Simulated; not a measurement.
# SiGeH₅ (doublet): PBE, r2SCAN, PBE0, B3LYP, r2SCANh over a scan of the distance Ge1–H5 along a hydrogen transfer, cc-pVDZ, part 2 of 3

Gaussian basis; cc-pVDZ, all electrons in the functionals. The steps go on from the part before.

**12. PBE0, 1.534 Å**

in.yaml

```yaml
crystal:
  periodic: [false, false, false]
  atoms:
    - {symbol: Ge, position_ang: [-1.043564, 0.014100, 0.000000]}
    - {symbol: H, position_ang: [-1.555014, 1.460699, 0.000001]}
    - {symbol: H, position_ang: [-1.555014, -0.709200, 1.252791]}
    - {symbol: H, position_ang: [-1.555014, -0.709199, -1.252792]}
    - {symbol: H, position_ang: [0.490785, 0.014100, 0.000000]}
    - {symbol: Si, position_ang: [2.736436, 0.014100, 0.000000]}
    - {symbol: H, position_ang: [3.132870, -1.465414, -0.000001]}
basis:
  gaussian: {orbitals: cc-pVDZ}
magnetization: {spin_polarized: true, initial_magnetization: 1}
hamiltonian: {xc: {name: PBE0}}
output: {forces: true, orbitals: {seedname: orbitals}}
```

Command:

```
dft run in.yaml --threads 1 --pin off --events-out ev --progress --plain --max-ram 2816MiB --backend cpu
```

What it wrote:

```text
Functional definition: PBE0
  name "PBE0"
  cite "Adamo & Barone, J. Chem. Phys. 110, 6158 (1999) doi:10.1063/1.478522"
  cite "Perdew, Burke & Ernzerhof, Phys. Rev. Lett. 77, 3865 (1996) doi:10.1103/PhysRevLett.77.3865"
  parent pbe
  parameter a = 0.25
  parameter kappa = 0.804
  parameter beta = 0.06672455060314922
  exchange = (1 - a)*pbe_x(kappa = kappa, mu = beta*pi^2/3) + a*exact_x
  correlation = pbe_c(beta = beta)
726 factors; integrals over basis functions are off by at most 1.3e-3 eV
mean field evaluation 1: about -64462.0335 eV, gradient 6.3e0 eV
mean field evaluation 2: about -64462.2927 eV, gradient 2.2e0 eV
mean field evaluation 4: about -64462.3351 eV, gradient 5.6e-1 eV
mean field evaluation 8: about -64462.3762 eV, gradient 3.3e-2 eV
mean field evaluation 16: about -64462.3762 eV, gradient 9.8e-4 eV
mean field evaluation 32: about -64462.3725 eV, gradient 3.5e-1 eV
mean field -64462.37623744 eV, -2368.9486325580 hartree, gradient 3.2e-6 eV, S^2 0.756157; 3 other end points of the search recorded, 0 dependent functions left out
the calculation of the forces begins
reference -64462.37626716 eV, -2368.9486336502 hartree; 26, 25 occupied and 44, 45 virtual orbitals, 726 factors
Total energy: -64462.37626716 eV, -2368.9486336502 hartree
Atom 0 at    -1.043564     0.014100     0.000000 Å, force    -0.662977    -0.083181    -0.000000 eV/Å
Atom 1 at    -1.555014     1.460699     0.000001 Å, force     0.110143     0.069790     0.000000 eV/Å
Atom 2 at    -1.555014    -0.709200     1.252791 Å, force     0.056695    -0.036856     0.061616 eV/Å
Atom 3 at    -1.555014    -0.709199    -1.252792 Å, force     0.056695    -0.036856    -0.061616 eV/Å
Atom 4 at     0.490785     0.014100     0.000000 Å, force     0.627424    -0.033829     0.000000 eV/Å
Atom 5 at     2.736436     0.014100     0.000000 Å, force    -0.048795     0.433648    -0.000000 eV/Å
Atom 6 at     3.132870    -1.465414    -0.000001 Å, force    -0.139187    -0.312717    -0.000000 eV/Å
Dipole moment:    -0.286137    -0.033158     0.000000 e Å
```

Wall time 5.5 s (1 thread of AMD EPYC 7R13, shared host).

From the report: ⟨S²⟩ of the determinant 0.756 (pure doublet: 0.75).

**13. PBE0, 1.649 Å**

in.yaml

```yaml
crystal:
  periodic: [false, false, false]
  atoms:
    - {symbol: Ge, position_ang: [-1.044657, 0.014100, 0.000000]}
    - {symbol: H, position_ang: [-1.556107, 1.460699, 0.000001]}
    - {symbol: H, position_ang: [-1.556107, -0.709200, 1.252791]}
    - {symbol: H, position_ang: [-1.556107, -0.709199, -1.252792]}
    - {symbol: H, position_ang: [0.604343, 0.014100, 0.000000]}
    - {symbol: Si, position_ang: [2.735343, 0.014100, 0.000000]}
    - {symbol: H, position_ang: [3.131778, -1.465414, -0.000001]}
basis:
  gaussian: {orbitals: cc-pVDZ}
magnetization: {spin_polarized: true, initial_magnetization: 1}
hamiltonian: {xc: {name: PBE0}}
output: {orbitals: {seedname: orbitals}}
```

The command is unchanged.

What it wrote, shortened:

```text
Functional definition: PBE0
  name "PBE0"
  cite "Adamo & Barone, J. Chem. Phys. 110, 6158 (1999) doi:10.1063/1.478522"
  cite "Perdew, Burke & Ernzerhof, Phys. Rev. Lett. 77, 3865 (1996) doi:10.1103/PhysRevLett.77.3865"
  parent pbe
[...]
726 factors; integrals over basis functions are off by at most 1.6e-3 eV
[...]
mean field -64462.36133165 eV, -2368.9480847805 hartree, gradient 6.8e-6 eV, S^2 0.756260; 5 other end points of the search recorded, 0 dependent functions left out
reference -64462.36136131 eV, -2368.9480858702 hartree; 26, 25 occupied and 44, 45 virtual orbitals, 726 factors
Total energy: -64462.36136131 eV, -2368.9480858702 hartree
```

Run time: 9 s. Hardware: 1 thread of AMD EPYC 7R13, shared host.

From the report: ⟨S²⟩ of the determinant 0.756 (pure doublet: 0.75).

From 1.534 Å: +0.015 eV.

**14. PBE0, 1.880 Å**

in.yaml

```yaml
crystal:
  periodic: [false, false, false]
  atoms:
    - {symbol: Ge, position_ang: [-1.046858, 0.014100, 0.000000]}
    - {symbol: H, position_ang: [-1.558308, 1.460699, 0.000001]}
    - {symbol: H, position_ang: [-1.558308, -0.709200, 1.252791]}
    - {symbol: H, position_ang: [-1.558308, -0.709199, -1.252792]}
    - {symbol: H, position_ang: [0.833142, 0.014100, 0.000000]}
    - {symbol: Si, position_ang: [2.733142, 0.014100, 0.000000]}
    - {symbol: H, position_ang: [3.129576, -1.465414, -0.000001]}
basis:
  gaussian: {orbitals: cc-pVDZ}
magnetization: {spin_polarized: true, initial_magnetization: 1}
hamiltonian: {xc: {name: PBE0}}
output: {orbitals: {seedname: orbitals}}
```

Same command.

What it wrote, shortened:

```text
Functional definition: PBE0
  name "PBE0"
  cite "Adamo & Barone, J. Chem. Phys. 110, 6158 (1999) doi:10.1063/1.478522"
  cite "Perdew, Burke & Ernzerhof, Phys. Rev. Lett. 77, 3865 (1996) doi:10.1103/PhysRevLett.77.3865"
  parent pbe
[...]
728 factors; integrals over basis functions are off by at most 1.9e-3 eV
[...]
mean field -64462.03615498 eV, -2368.9361347581 hartree, gradient 3.6e-6 eV, S^2 0.759002; 4 other end points of the search recorded, 0 dependent functions left out
reference -64462.03618450 eV, -2368.9361358431 hartree; 26, 25 occupied and 44, 45 virtual orbitals, 728 factors
Total energy: -64462.03618450 eV, -2368.9361358431 hartree
```

Wall time 8 s (1 thread of AMD EPYC 7R13, shared host); peak memory 0.25 GiB.

From the report: ⟨S²⟩ of the determinant 0.759 (pure doublet: 0.75).

From 1.534 Å: +0.340 eV.

**15. PBE0, 2.110 Å**

in.yaml

```yaml
crystal:
  periodic: [false, false, false]
  atoms:
    - {symbol: Ge, position_ang: [-1.049050, 0.014100, 0.000000]}
    - {symbol: H, position_ang: [-1.560500, 1.460699, 0.000001]}
    - {symbol: H, position_ang: [-1.560500, -0.709200, 1.252791]}
    - {symbol: H, position_ang: [-1.560500, -0.709199, -1.252792]}
    - {symbol: H, position_ang: [1.060950, 0.014100, 0.000000]}
    - {symbol: Si, position_ang: [2.730950, 0.014100, 0.000000]}
    - {symbol: H, position_ang: [3.127384, -1.465414, -0.000001]}
basis:
  gaussian: {orbitals: cc-pVDZ}
magnetization: {spin_polarized: true, initial_magnetization: 1}
hamiltonian: {xc: {name: PBE0}}
output: {forces: true, orbitals: {seedname: orbitals}}
```

Launched as before.

What it wrote:

```text
Functional definition: PBE0
  name "PBE0"
  cite "Adamo & Barone, J. Chem. Phys. 110, 6158 (1999) doi:10.1063/1.478522"
  cite "Perdew, Burke & Ernzerhof, Phys. Rev. Lett. 77, 3865 (1996) doi:10.1103/PhysRevLett.77.3865"
  parent pbe
  parameter a = 0.25
  parameter kappa = 0.804
  parameter beta = 0.06672455060314922
  exchange = (1 - a)*pbe_x(kappa = kappa, mu = beta*pi^2/3) + a*exact_x
  correlation = pbe_c(beta = beta)
727 factors; integrals over basis functions are off by at most 1.5e-3 eV
mean field evaluation 1: about -64460.9922 eV, gradient 7.2e0 eV
mean field evaluation 2: about -64461.3608 eV, gradient 4.5e0 eV
mean field evaluation 4: about -64461.5654 eV, gradient 3.5e-1 eV
mean field evaluation 8: about -64461.6056 eV, gradient 2.9e-2 eV
mean field evaluation 16: about -64461.6056 eV, gradient 7.9e-5 eV
mean field evaluation 32: about -64461.6671 eV, gradient 2.1e-5 eV
mean field evaluation 64: about -64461.6051 eV, gradient 5.4e-2 eV
mean field -64461.66709781 eV, -2368.9225721572 hartree, gradient 5.2e-6 eV, S^2 0.899754; 7 other end points of the search recorded, 0 dependent functions left out
the calculation of the forces begins
reference -64461.66712831 eV, -2368.9225732779 hartree; 26, 25 occupied and 44, 45 virtual orbitals, 727 factors
WARN: the results are in doubt because the forces break the atoms' symmetry
Total energy: -64461.66712831 eV, -2368.9225732779 hartree
Atom 0 at    -1.049050     0.014100     0.000000 Å, force     0.532321    -0.078219    -0.293574 eV/Å
Atom 1 at    -1.560500     1.460699     0.000001 Å, force     0.044870     0.198413     0.010704 eV/Å
Atom 2 at    -1.560500    -0.709200     1.252791 Å, force     0.093424    -0.094815     0.174272 eV/Å
Atom 3 at    -1.560500    -0.709199    -1.252792 Å, force    -0.054532    -0.094797    -0.152657 eV/Å
Atom 4 at     1.060950     0.014100     0.000000 Å, force    -0.508182    -0.200515     0.470432 eV/Å
Atom 5 at     2.730950     0.014100     0.000000 Å, force     0.217085     0.459525    -0.209092 eV/Å
Atom 6 at     3.127384    -1.465414    -0.000001 Å, force    -0.324986    -0.189591    -0.000086 eV/Å
Dipole moment:    -0.076261    -0.053154     0.062245 e Å
In doubt: the forces break the atoms' symmetry
```

Run time: 14 s. Hardware: 1 thread of AMD EPYC 7R13, shared host; peak memory 0.25 GiB.

From the report: ⟨S²⟩ of the determinant 0.900 (pure doublet: 0.75). The program marks this result as in doubt; its last lines say why.

From 1.534 Å: +0.709 eV.

**16. PBE0, 2.340 Å**

in.yaml

```yaml
crystal:
  periodic: [false, false, false]
  atoms:
    - {symbol: Ge, position_ang: [-1.051242, 0.014100, 0.000000]}
    - {symbol: H, position_ang: [-1.562692, 1.460699, 0.000001]}
    - {symbol: H, position_ang: [-1.562692, -0.709200, 1.252791]}
    - {symbol: H, position_ang: [-1.562692, -0.709199, -1.252792]}
    - {symbol: H, position_ang: [1.288758, 0.014100, 0.000000]}
    - {symbol: Si, position_ang: [2.728758, 0.014100, 0.000000]}
    - {symbol: H, position_ang: [3.125192, -1.465414, -0.000001]}
basis:
  gaussian: {orbitals: cc-pVDZ}
magnetization: {spin_polarized: true, initial_magnetization: 1}
hamiltonian: {xc: {name: PBE0}}
output: {forces: true, orbitals: {seedname: orbitals}}
```

Launched as before.

What it wrote:

```text
Functional definition: PBE0
  name "PBE0"
  cite "Adamo & Barone, J. Chem. Phys. 110, 6158 (1999) doi:10.1063/1.478522"
  cite "Perdew, Burke & Ernzerhof, Phys. Rev. Lett. 77, 3865 (1996) doi:10.1103/PhysRevLett.77.3865"
  parent pbe
  parameter a = 0.25
  parameter kappa = 0.804
  parameter beta = 0.06672455060314922
  exchange = (1 - a)*pbe_x(kappa = kappa, mu = beta*pi^2/3) + a*exact_x
  correlation = pbe_c(beta = beta)
726 factors; integrals over basis functions are off by at most 1.3e-3 eV
mean field evaluation 1: about -64460.8597 eV, gradient 7.0e0 eV
mean field evaluation 2: about -64461.2911 eV, gradient 3.2e0 eV
mean field evaluation 4: about -64461.3873 eV, gradient 9.5e-1 eV
mean field evaluation 8: about -64461.4372 eV, gradient 8.3e-2 eV
mean field evaluation 16: about -64461.4373 eV, gradient 4.8e-5 eV
mean field evaluation 32: about -64460.8597 eV, gradient 7.0e0 eV
mean field -64461.47260478 eV, -2368.9154246702 hartree, gradient 2.0e-5 eV, S^2 1.003199; 7 other end points of the search recorded, 0 dependent functions left out
the calculation of the forces begins
reference -64461.47263565 eV, -2368.9154258048 hartree; 26, 25 occupied and 44, 45 virtual orbitals, 726 factors
WARN: the results are in doubt because the forces break the atoms' symmetry
Total energy: -64461.47263565 eV, -2368.9154258048 hartree
Atom 0 at    -1.051242     0.014100     0.000000 Å, force    -0.126012    -0.019247     0.141901 eV/Å
Atom 1 at    -1.562692     1.460699     0.000001 Å, force    -0.039680     0.219895    -0.005371 eV/Å
Atom 2 at    -1.562692    -0.709200     1.252791 Å, force    -0.070675    -0.108473     0.177381 eV/Å
Atom 3 at    -1.562692    -0.709199    -1.252792 Å, force    -0.005763    -0.110867    -0.192335 eV/Å
Atom 4 at     1.288758     0.014100     0.000000 Å, force    -2.106116    -0.402662    -0.255435 eV/Å
Atom 5 at     2.728758     0.014100     0.000000 Å, force     2.759432     0.532245     0.133827 eV/Å
Atom 6 at     3.125192    -1.465414    -0.000001 Å, force    -0.411185    -0.110891     0.000033 eV/Å
Dipole moment:     0.065690    -0.075667    -0.030448 e Å
In doubt: the forces break the atoms' symmetry
```

It took 9.5 s on 1 thread of AMD EPYC 7R13, shared host.

From the report: ⟨S²⟩ of the determinant 1.003 (pure doublet: 0.75). The program marks this result as in doubt; its last lines say why.

From 1.534 Å: +0.904 eV.

**17. B3LYP, 1.534 Å**

in.yaml

```yaml
crystal:
  periodic: [false, false, false]
  atoms:
    - {symbol: Ge, position_ang: [-1.043564, 0.014100, 0.000000]}
    - {symbol: H, position_ang: [-1.555014, 1.460699, 0.000001]}
    - {symbol: H, position_ang: [-1.555014, -0.709200, 1.252791]}
    - {symbol: H, position_ang: [-1.555014, -0.709199, -1.252792]}
    - {symbol: H, position_ang: [0.490785, 0.014100, 0.000000]}
    - {symbol: Si, position_ang: [2.736436, 0.014100, 0.000000]}
    - {symbol: H, position_ang: [3.132870, -1.465414, -0.000001]}
basis:
  gaussian: {orbitals: cc-pVDZ}
magnetization: {spin_polarized: true, initial_magnetization: 1}
hamiltonian: {xc: {name: B3LYP}}
```

Launched as before.

What it wrote, shortened:

```text
Functional definition: B3LYP
  name "B3LYP"
  cite "Stephens, Devlin, Chabalowski & Frisch, J. Phys. Chem. 98, 11623 (1994) doi:10.1021/j100096a001"
  cite "Becke, Phys. Rev. A 38, 3098 (1988) doi:10.1103/PhysRevA.38.3098"
  cite "Lee, Yang & Parr, Phys. Rev. B 37, 785 (1988) doi:10.1103/PhysRevB.37.785"
  cite "Vosko, Wilk & Nusair, Can. J. Phys. 58, 1200 (1980) doi:10.1139/p80-159"
[...]
726 factors; integrals over basis functions are off by at most 1.3e-3 eV
[...]
mean field -64475.04025949 eV, -2369.4140267844 hartree, gradient 1.1e-5 eV, S^2 0.754301; 4 other end points of the search recorded, 0 dependent functions left out
reference -64475.04052623 eV, -2369.4140365869 hartree; 26, 25 occupied and 44, 45 virtual orbitals, 726 factors
Total energy: -64475.04052623 eV, -2369.4140365869 hartree
```

Run time: 6 s. Hardware: 1 thread of AMD EPYC 7R13, shared host.

From the report: ⟨S²⟩ of the determinant 0.754 (pure doublet: 0.75).

**18. B3LYP, 1.649 Å**

in.yaml

```yaml
crystal:
  periodic: [false, false, false]
  atoms:
    - {symbol: Ge, position_ang: [-1.044657, 0.014100, 0.000000]}
    - {symbol: H, position_ang: [-1.556107, 1.460699, 0.000001]}
    - {symbol: H, position_ang: [-1.556107, -0.709200, 1.252791]}
    - {symbol: H, position_ang: [-1.556107, -0.709199, -1.252792]}
    - {symbol: H, position_ang: [0.604343, 0.014100, 0.000000]}
    - {symbol: Si, position_ang: [2.735343, 0.014100, 0.000000]}
    - {symbol: H, position_ang: [3.131778, -1.465414, -0.000001]}
basis:
  gaussian: {orbitals: cc-pVDZ}
magnetization: {spin_polarized: true, initial_magnetization: 1}
hamiltonian: {xc: {name: B3LYP}}
```

The command is unchanged.

What it wrote, shortened:

```text
Functional definition: B3LYP
  name "B3LYP"
  cite "Stephens, Devlin, Chabalowski & Frisch, J. Phys. Chem. 98, 11623 (1994) doi:10.1021/j100096a001"
  cite "Becke, Phys. Rev. A 38, 3098 (1988) doi:10.1103/PhysRevA.38.3098"
  cite "Lee, Yang & Parr, Phys. Rev. B 37, 785 (1988) doi:10.1103/PhysRevB.37.785"
  cite "Vosko, Wilk & Nusair, Can. J. Phys. 58, 1200 (1980) doi:10.1139/p80-159"
[...]
726 factors; integrals over basis functions are off by at most 1.6e-3 eV
[...]
mean field -64475.02185211 eV, -2369.4133503257 hartree, gradient 6.2e-6 eV, S^2 0.754370; 5 other end points of the search recorded, 0 dependent functions left out
reference -64475.02211838 eV, -2369.4133601108 hartree; 26, 25 occupied and 44, 45 virtual orbitals, 726 factors
Total energy: -64475.02211838 eV, -2369.4133601108 hartree
```

Wall time 7.5 s (1 thread of AMD EPYC 7R13, shared host).

From the report: ⟨S²⟩ of the determinant 0.754 (pure doublet: 0.75).

From 1.534 Å: +0.018 eV.

**19. B3LYP, 1.880 Å**

in.yaml

```yaml
crystal:
  periodic: [false, false, false]
  atoms:
    - {symbol: Ge, position_ang: [-1.046858, 0.014100, 0.000000]}
    - {symbol: H, position_ang: [-1.558308, 1.460699, 0.000001]}
    - {symbol: H, position_ang: [-1.558308, -0.709200, 1.252791]}
    - {symbol: H, position_ang: [-1.558308, -0.709199, -1.252792]}
    - {symbol: H, position_ang: [0.833142, 0.014100, 0.000000]}
    - {symbol: Si, position_ang: [2.733142, 0.014100, 0.000000]}
    - {symbol: H, position_ang: [3.129576, -1.465414, -0.000001]}
basis:
  gaussian: {orbitals: cc-pVDZ}
magnetization: {spin_polarized: true, initial_magnetization: 1}
hamiltonian: {xc: {name: B3LYP}}
```

The command is unchanged.

What it wrote, shortened:

```text
Functional definition: B3LYP
  name "B3LYP"
  cite "Stephens, Devlin, Chabalowski & Frisch, J. Phys. Chem. 98, 11623 (1994) doi:10.1021/j100096a001"
  cite "Becke, Phys. Rev. A 38, 3098 (1988) doi:10.1103/PhysRevA.38.3098"
  cite "Lee, Yang & Parr, Phys. Rev. B 37, 785 (1988) doi:10.1103/PhysRevB.37.785"
  cite "Vosko, Wilk & Nusair, Can. J. Phys. 58, 1200 (1980) doi:10.1139/p80-159"
[...]
728 factors; integrals over basis functions are off by at most 1.9e-3 eV
[...]
mean field -64474.69509670 eV, -2369.4013422859 hartree, gradient 4.3e-6 eV, S^2 0.755677; 6 other end points of the search recorded, 0 dependent functions left out
reference -64474.69536204 eV, -2369.4013520370 hartree; 26, 25 occupied and 44, 45 virtual orbitals, 728 factors
Total energy: -64474.69536204 eV, -2369.4013520370 hartree
```

Run time: 9 s. Hardware: 1 thread of AMD EPYC 7R13, shared host.

From the report: ⟨S²⟩ of the determinant 0.756 (pure doublet: 0.75).

From 1.534 Å: +0.345 eV.

**20. B3LYP, 2.110 Å**

in.yaml

```yaml
crystal:
  periodic: [false, false, false]
  atoms:
    - {symbol: Ge, position_ang: [-1.049050, 0.014100, 0.000000]}
    - {symbol: H, position_ang: [-1.560500, 1.460699, 0.000001]}
    - {symbol: H, position_ang: [-1.560500, -0.709200, 1.252791]}
    - {symbol: H, position_ang: [-1.560500, -0.709199, -1.252792]}
    - {symbol: H, position_ang: [1.060950, 0.014100, 0.000000]}
    - {symbol: Si, position_ang: [2.730950, 0.014100, 0.000000]}
    - {symbol: H, position_ang: [3.127384, -1.465414, -0.000001]}
basis:
  gaussian: {orbitals: cc-pVDZ}
magnetization: {spin_polarized: true, initial_magnetization: 1}
hamiltonian: {xc: {name: B3LYP}}
```

Same command.

What it wrote, shortened:

```text
Functional definition: B3LYP
  name "B3LYP"
  cite "Stephens, Devlin, Chabalowski & Frisch, J. Phys. Chem. 98, 11623 (1994) doi:10.1021/j100096a001"
  cite "Becke, Phys. Rev. A 38, 3098 (1988) doi:10.1103/PhysRevA.38.3098"
  cite "Lee, Yang & Parr, Phys. Rev. B 37, 785 (1988) doi:10.1103/PhysRevB.37.785"
  cite "Vosko, Wilk & Nusair, Can. J. Phys. 58, 1200 (1980) doi:10.1139/p80-159"
[...]
727 factors; integrals over basis functions are off by at most 1.5e-3 eV
[...]
mean field -64474.36331840 eV, -2369.3891496581 hartree, gradient 1.8e-5 eV, S^2 0.824167; 9 other end points of the search recorded, 0 dependent functions left out
reference -64474.36359050 eV, -2369.3891596576 hartree; 26, 25 occupied and 44, 45 virtual orbitals, 727 factors
Total energy: -64474.36359050 eV, -2369.3891596576 hartree
```

It took 12 s on 1 thread of AMD EPYC 7R13, shared host.

From the report: ⟨S²⟩ of the determinant 0.824 (pure doublet: 0.75).

From 1.534 Å: +0.677 eV.

**21. B3LYP, 2.340 Å**

in.yaml

```yaml
crystal:
  periodic: [false, false, false]
  atoms:
    - {symbol: Ge, position_ang: [-1.051242, 0.014100, 0.000000]}
    - {symbol: H, position_ang: [-1.562692, 1.460699, 0.000001]}
    - {symbol: H, position_ang: [-1.562692, -0.709200, 1.252791]}
    - {symbol: H, position_ang: [-1.562692, -0.709199, -1.252792]}
    - {symbol: H, position_ang: [1.288758, 0.014100, 0.000000]}
    - {symbol: Si, position_ang: [2.728758, 0.014100, 0.000000]}
    - {symbol: H, position_ang: [3.125192, -1.465414, -0.000001]}
basis:
  gaussian: {orbitals: cc-pVDZ}
magnetization: {spin_polarized: true, initial_magnetization: 1}
hamiltonian: {xc: {name: B3LYP}}
```

Same command.

What it wrote, shortened:

```text
Functional definition: B3LYP
  name "B3LYP"
  cite "Stephens, Devlin, Chabalowski & Frisch, J. Phys. Chem. 98, 11623 (1994) doi:10.1021/j100096a001"
  cite "Becke, Phys. Rev. A 38, 3098 (1988) doi:10.1103/PhysRevA.38.3098"
  cite "Lee, Yang & Parr, Phys. Rev. B 37, 785 (1988) doi:10.1103/PhysRevB.37.785"
  cite "Vosko, Wilk & Nusair, Can. J. Phys. 58, 1200 (1980) doi:10.1139/p80-159"
[...]
726 factors; integrals over basis functions are off by at most 1.3e-3 eV
[...]
mean field -64474.16990158 eV, -2369.3820417213 hartree, gradient 1.4e-5 eV, S^2 0.860435; 8 other end points of the search recorded, 0 dependent functions left out
reference -64474.17017704 eV, -2369.3820518441 hartree; 26, 25 occupied and 44, 45 virtual orbitals, 726 factors
Total energy: -64474.17017704 eV, -2369.3820518441 hartree
```

It took 11 s on 1 thread of AMD EPYC 7R13, shared host.

From the report: ⟨S²⟩ of the determinant 0.860 (pure doublet: 0.75).

From 1.534 Å: +0.870 eV.

**22. r2SCANh, 1.534 Å**

in.yaml

```yaml
crystal:
  periodic: [false, false, false]
  atoms:
    - {symbol: Ge, position_ang: [-1.043564, 0.014100, 0.000000]}
    - {symbol: H, position_ang: [-1.555014, 1.460699, 0.000001]}
    - {symbol: H, position_ang: [-1.555014, -0.709200, 1.252791]}
    - {symbol: H, position_ang: [-1.555014, -0.709199, -1.252792]}
    - {symbol: H, position_ang: [0.490785, 0.014100, 0.000000]}
    - {symbol: Si, position_ang: [2.736436, 0.014100, 0.000000]}
    - {symbol: H, position_ang: [3.132870, -1.465414, -0.000001]}
basis:
  gaussian: {orbitals: cc-pVDZ}
magnetization: {spin_polarized: true, initial_magnetization: 1}
hamiltonian: {xc: {name: r2SCANh}}
```

The command is unchanged.

What it wrote, shortened:

```text
Functional definition: r2SCANh
  name "r2SCANh"
  cite "Bursch, Neugebauer, Ehlert & Grimme, J. Chem. Phys. 156, 134105 (2022) doi:10.1063/5.0086040"
  cite "Furness, Kaplan, Ning, Perdew & Sun, J. Phys. Chem. Lett. 11, 8208 (2020) doi:10.1021/acs.jpclett.0c02405"
  cite "Furness, Kaplan, Ning, Perdew & Sun, J. Phys. Chem. Lett. 11, 9248 (2020) doi:10.1021/acs.jpclett.0c03077"
  parent r2scan
[...]
726 factors; integrals over basis functions are off by at most 1.3e-3 eV
[...]
mean field -64471.52864319 eV, -2369.2849772657 hartree, gradient 1.2e-5 eV, S^2 0.759306; 6 other end points of the search recorded, 0 dependent functions left out
reference -64471.52865500 eV, -2369.2849776995 hartree; 26, 25 occupied and 44, 45 virtual orbitals, 726 factors
Total energy: -64471.52865500 eV, -2369.2849776995 hartree
```

It took 17 s on 1 thread of AMD EPYC 7R13, shared host; peak memory 0.28 GiB.

From the report: ⟨S²⟩ of the determinant 0.759 (pure doublet: 0.75).

(Part 2 of 3 ends here.)
